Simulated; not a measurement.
# CH8B2OSi: one molecule under many settings, part 2 of 2

Gaussian basis; the settings change from run to run.

**9. BHLYP/cc-pVTZ-DK**

This run has unrestricted orbitals, atoms shaken by 0.03 Å, D3(BJ) with three-body dispersion.

Contents of in.yaml:

```yaml
crystal:
  periodic: [false, false, false]
  atoms:
    - {symbol: O, position_ang: [-1.896725, 1.478148, 0.568557]}
    - {symbol: B, position_ang: [-0.514651, 1.578403, 0.646146]}
    - {symbol: C, position_ang: [0.299452, 0.230681, 1.146794]}
    - {symbol: B, position_ang: [0.941815, -0.257145, -0.138228]}
    - {symbol: Si, position_ang: [0.288440, -1.838679, -1.220813]}
    - {symbol: H, position_ang: [-2.221517, 2.323444, 0.304975]}
    - {symbol: H, position_ang: [0.034887, 2.617289, 0.528548]}
    - {symbol: H, position_ang: [-0.414392, -0.463958, 1.604936]}
    - {symbol: H, position_ang: [0.992234, 0.616664, 1.824699]}
    - {symbol: H, position_ang: [1.893884, 0.356066, -0.616325]}
    - {symbol: H, position_ang: [-0.046891, -1.313023, -2.599929]}
    - {symbol: H, position_ang: [-0.854789, -2.422704, -0.670245]}
    - {symbol: H, position_ang: [1.490575, -2.847678, -1.429347]}
basis:
  gaussian: {orbitals: cc-pVTZ-DK}
magnetization: {spin_polarized: true, initial_magnetization: 0}
hamiltonian: {xc: {name: BHLYP}, dispersion: d3bjatm}
```

Started as:

```console
$ dft run in.yaml --threads 4 --pin off --events-out ev --progress --plain --max-ram 10444MiB
```

Output:

```text
Functional definition: BHLYP
  name "BHLYP"
  cite "Becke, J. Chem. Phys. 98, 1372 (1993) doi:10.1063/1.464304"
  cite "Becke, Phys. Rev. A 38, 3098 (1988) doi:10.1103/PhysRevA.38.3098"
  cite "Lee, Yang & Parr, Phys. Rev. B 37, 785 (1988) doi:10.1103/PhysRevB.37.785"
  parameter a = 0.5
  exchange = (1 - a)*b88_x + a*exact_x
  correlation = lyp_c
1642 factors; their error is unknown
mean field evaluation 1: about -12457.2052 eV, gradient 3.9e1 eV
mean field evaluation 2: about -12457.2782 eV, gradient 4.0e1 eV
mean field evaluation 4: about -12463.1597 eV, gradient 2.0e0 eV
mean field evaluation 8: about -12463.1774 eV, gradient 4.9e-2 eV
mean field evaluation 16: about -12463.2633 eV, gradient 5.8e-5 eV
mean field -12463.26326239 eV, -458.0164769897 hartree, gradient 1.4e-5 eV, S^2 0.000000; 0 other end points of the search recorded, 0 dependent functions left out
reference -12463.26347089 eV, -458.0164846517 hartree; 23, 23 occupied and 243, 243 virtual orbitals, 1642 factors
Total energy: -12463.61225000 eV, -458.0293020477 hartree
Relativity: scalar
```

It took 6.5 s on 4 threads of Arm Neoverse V1, shared host; peak memory 0.94 GiB.

⟨S²⟩ 0.000.

**10. BLYP/def2-TZVPD**

Contents of in.yaml:

```yaml
crystal:
  periodic: [false, false, false]
  atoms:
    - {symbol: O, position_ang: [-1.839843, 1.494307, 0.518376]}
    - {symbol: B, position_ang: [-0.502795, 1.566331, 0.716570]}
    - {symbol: C, position_ang: [0.264433, 0.257322, 1.135125]}
    - {symbol: B, position_ang: [0.950545, -0.251725, -0.151758]}
    - {symbol: Si, position_ang: [0.310862, -1.825465, -1.238309]}
    - {symbol: H, position_ang: [-2.232151, 2.334372, 0.268777]}
    - {symbol: H, position_ang: [0.071219, 2.610418, 0.555025]}
    - {symbol: H, position_ang: [-0.425986, -0.450597, 1.597211]}
    - {symbol: H, position_ang: [1.029500, 0.603499, 1.842723]}
    - {symbol: H, position_ang: [1.895952, 0.357319, -0.575755]}
    - {symbol: H, position_ang: [-0.039484, -1.382978, -2.620520]}
    - {symbol: H, position_ang: [-0.873703, -2.522607, -0.663670]}
    - {symbol: H, position_ang: [1.412053, -2.824894, -1.368897]}
basis:
  gaussian: {orbitals: def2-TZVPD}
hamiltonian: {xc: {name: BLYP}}
output: {forces: true}
```

The command is unchanged.

Output (excerpt; [...] marks lines left out):

```text
Functional definition: BLYP
  name "BLYP"
  cite "Becke, Phys. Rev. A 38, 3098 (1988) doi:10.1103/PhysRevA.38.3098"
  cite "Lee, Yang & Parr, Phys. Rev. B 37, 785 (1988) doi:10.1103/PhysRevB.37.785"
[...]
1371 factors; their error is unknown
[...]
mean field -12445.24125178 eV, -457.3541803155 hartree, gradient 4.1e-5 eV, S^2 0.000000; 0 other end points of the search recorded, 0 dependent functions left out
[...]
reference -12445.24173628 eV, -457.3541981205 hartree; 23, 23 occupied and 243, 243 virtual orbitals, 1371 factors
Total energy: -12445.24173628 eV, -457.3541981205 hartree
Atom 0 at    -1.839843     1.494307     0.518376 Å, force    -0.380604    -0.508202     0.052493 eV/Å
Atom 1 at    -0.502795     1.566331     0.716570 Å, force     0.494746     0.256862     0.078512 eV/Å
Atom 2 at     0.264433     0.257322     1.135125 Å, force     0.051988    -0.049008     0.016376 eV/Å
Atom 3 at     0.950545    -0.251725    -0.151758 Å, force     0.139111    -0.061014    -0.130152 eV/Å
Atom 4 at     0.310862    -1.825465    -1.238309 Å, force    -0.003115    -0.030158    -0.018802 eV/Å
Atom 5 at    -2.232151     2.334372     0.268777 Å, force    -0.324857     0.541832    -0.168510 eV/Å
Atom 6 at     0.071219     2.610418     0.555025 Å, force     0.004641     0.020113    -0.000698 eV/Å
Atom 7 at    -0.425986    -0.450597     1.597211 Å, force    -0.103360    -0.126453     0.112606 eV/Å
Atom 8 at     1.029500     0.603499     1.842723 Å, force     0.120308     0.044892     0.151663 eV/Å
Atom 9 at     1.895952     0.357319    -0.575755 Å, force     0.024243     0.009262    -0.010616 eV/Å
Atom 10 at    -0.039484    -1.382978    -2.620520 Å, force    -0.017410     0.004158    -0.077371 eV/Å
Atom 11 at    -0.873703    -2.522607    -0.663670 Å, force    -0.054005    -0.045991     0.011337 eV/Å
Atom 12 at     1.412053    -2.824894    -1.368897 Å, force     0.048315    -0.056292    -0.016838 eV/Å
Dipole moment:    -0.109003     0.401860     0.171150 e Å
```

It took 3.6 s on 4 threads of Arm Neoverse V1, shared host.

Largest force 0.654 eV/Å, dipole 2.16 D.

**11. All runs side by side**

| level | charge | multiplicity | geometry | functions | energy (eV) | time |
| --- | --- | --- | --- | --- | --- | --- |
| revPBE0/cc-pVDZ | 0 | 1 | relaxed | 114 | -12442.623 | 1.6 s |
| B3LYP5/pcseg-2 | 0 | 1 | scaled | 266 | -12443.534 | 25 s |
| HSE06/pcseg-2 | 0 | 1 | relaxed | 266 | -12438.009 | 4.8 s |
| LC-wPBE/def2-TZVPP | 0 | 1 | relaxed | 278 | -12441.874 | 2.1 s |
| B2PLYP/6-31G | 0 | 1 | shaken | 65 | -12431.367 | 2.4 s |
| wB97X-V/6-31++G** | 0 | 1 | shaken | 147 | -12440.712 | 6.5 s |
| revPBE/ANO-RCC-VTZP | 0 | 1 | shaken | 266 | -12459.512 | 7.5 s |
| BHLYP/cc-pVTZ-DK | 0 | 1 | shaken | 266 | -12463.612 | 6.5 s |
| BLYP/def2-TZVPD | 0 | 1 | relaxed | 266 | -12445.242 | 3.6 s |

**12. Outcome**

What follows sums up all 2 parts.

| quantity | value |
| --- | --- |
| runs | 9 |
| quickest | revPBE0/cc-pVDZ, 1.6 s |
| slowest | B3LYP5/pcseg-2, 25 s |
| spread of total energies, same state and geometry | 7.2 eV |
| dipole, same state and geometry | 2.16 to 2.25 D |

In words: Run time spans a factor of 16, from revPBE0/cc-pVDZ to B3LYP5/pcseg-2. The jobs differ in tasks and options as well as level. At the PBE0-D4/def2-TZVP geometry and in the same state, the sound runs without point charges leave forces up to 0.65 eV/Å (BLYP/def2-TZVPD), against 8.9 eV/Å where the atoms were moved. At that geometry and state the dipole changes by 4 % between the lowest and highest value.
